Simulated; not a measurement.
**Pt3Pb (Pm-3m): convergence test of the plane-wave cutoff from a Python script**

How high a cutoff does Pt3Pb (Pm-3m) need? A script is to give a convergence test of the plane-wave cutoff; the system is Pt3Pb (Pm-3m).

Program: an electronic-structure code, driven from Python. Level of theory: DFT r2SCAN+D3(BJ), plane waves, PAW. These are calculated values, not measurements.

### 1 The structure

Symmetry: Pm-3m, No. 221, cubic system. Conventional cell: a = 4.058 Å, b = 4.058 Å, c = 4.058 Å, α = 90.00°, β = 90.00°, γ = 90.00°. Around Pt (site symmetry 4/mmm) lie 8 Pt at 2.87 Å and 4 Pb at 2.87 Å. Around Pb (site symmetry m-3m) lie 12 Pt at 2.87 Å.

No structure file is read: the coordinates are typed or built in the script.

### 2 The script

pt3pb_ecut.py reads:

```python
import dft
from pymatgen.core import Lattice, Structure
from pymatgen.io.ase import AseAtomsAdaptor
from tabulate import tabulate


def main() -> None:
    pmg_structure = Structure(
        Lattice([(4.058, 0.0, 0.0), (0.0, 4.058, 0.0), (0.0, 0.0, 4.058)]),
        ["Pt", "Pt", "Pt", "Pb"],
        [
            (0.0, 0.5, 0.5),
            (0.5, 0.0, 0.5),
            (0.5, 0.5, 0.0),
            (0.0, 0.0, 0.0),
        ],
    )
    cell = dft.Crystal.from_ase(AseAtomsAdaptor.get_atoms(pmg_structure))

    calculation = (
        cell.calculation()
        .kpoints(6, 6, 6)
        .occupations(dft.OccupationsMethod.COLD, width=0.15)
        .functional(dft.Functional.R2SCAN, dispersion="d3bj")
        .forces()
        .stress()
    )

    rows = []
    for value in [300, 350, 400, 450]:
        report = calculation.basis(value).run(threads=1).report
        rows.append((value, report["free_energy_ev"] / len(report["lattice"]["sites"]), report["n_iterations"], sum(report["stress_gpa"][i][i] for i in range(3)) / 3, max(abs(f) for row in report["forces_ev_ang"] for f in row), report["n_pw"]))

    print(tabulate(rows, headers=["cutoff (eV)", "F/atom (eV)", "iterations", "P (GPa)", "max component (eV/A)", "plane waves"], floatfmt=".4f", tablefmt="github"))

    for row in rows[:-1]:
        shift = 1000 * (row[1] - rows[-1][1])
        print(f"{row[0]}: {shift:+.2f} meV/atom" + ("  (within 5 meV)" if abs(shift) < 5 else ""))


if __name__ == "__main__":
    main()
```

### 3 Launch

Started as:

```bash
$ python pt3pb_ecut.py
```

Output:

```text
DeckWarning: basis.ecutwfc = 300 eV is below the records' recommended 500 eV, and the density's cutoff is lower with it unless basis.ecutrho_ratio is high enough to keep the records' density cutoff: compare with a run at a higher cutoff
DeckWarning: the engine holds no damping parameters fitted to this dispersion correction and functional, so the run takes those fitted to r2scan beside the three-body term, which d3bj leaves out (hamiltonian.dispersion, under Limitations)
DeckWarning: basis.ecutwfc = 350 eV is below the records' recommended 500 eV, and the density's cutoff is lower with it unless basis.ecutrho_ratio is high enough to keep the records' density cutoff: compare with a run at a higher cutoff
DeckWarning: basis.ecutwfc = 400 eV is below the records' recommended 500 eV, and the density's cutoff is lower with it unless basis.ecutrho_ratio is high enough to keep the records' density cutoff: compare with a run at a higher cutoff
DeckWarning: basis.ecutwfc = 450 eV is below the records' recommended 500 eV, and the density's cutoff is lower with it unless basis.ecutrho_ratio is high enough to keep the records' density cutoff: compare with a run at a higher cutoff
|   cutoff (eV) |   F/atom (eV) |   iterations |   P (GPa) |   max component (eV/A) |   plane waves |
|---------------|---------------|--------------|-----------|------------------------|---------------|
|           300 |   -12383.1282 |            8 |    1.6297 |                 0.0000 |           751 |
|           350 |   -12383.2449 |            8 |    2.0677 |                 0.0000 |          1021 |
|           400 |   -12383.2526 |            8 |    2.1015 |                 0.0000 |          1213 |
|           450 |   -12383.2541 |            8 |    2.0971 |                 0.0000 |          1419 |
300: +125.86 meV/atom
350: +9.14 meV/atom
400: +1.51 meV/atom  (within 5 meV)
```

(Warnings from the package without file and line.)

Run time: 22 s. Hardware: 1 thread of Arm Neoverse V2, shared host; peak memory 0.6 GiB.

### 4 Run by run

From the records of these 4 runs:

| run | cutoff (eV) | energy from run 4 (meV/atom) | pressure (GPa) | SCF cycles | CPU time (s) |
| --- | --- | --- | --- | --- | --- |
| 1 | 300 | 125.86 | 1.63 | 8 | 3.4 |
| 2 | 350 | 9.14 | 2.07 | 8 | 4.8 |
| 3 | 400 | 1.51 | 2.10 | 8 | 5.8 |
| 4 | 450 | 0.00 | 2.10 | 8 | 6.5 |

Energies are free energies F = E - TS of the smeared occupations. 

### 5 Summary of results

| quantity | value |
| --- | --- |
| runs compared | 4 |
| last run but one, from the last | +1.51 meV/atom |
| within 5 meV/atom of the last run from | 400 |

Runs 1, 2, 3, 4: each has a cutoff under the recommended one, so what rests on them isn't a property of the system. From cutoff 400 eV on it stays within 5 meV/atom of the last run, but not within 1. The energy falls with every larger basis, as the variational principle has it. For a metal this k-point mesh is coarse: on a finer one energies can move by several to tens of meV an atom and pressures by half a GPa or more, differences at one mesh by less. Forces vanish by symmetry here and test nothing. Pressure is positive in compression. Spin-orbit coupling, which matters for elements this heavy, is left out. Shifts are counted from the last row, which is itself no proven limit.
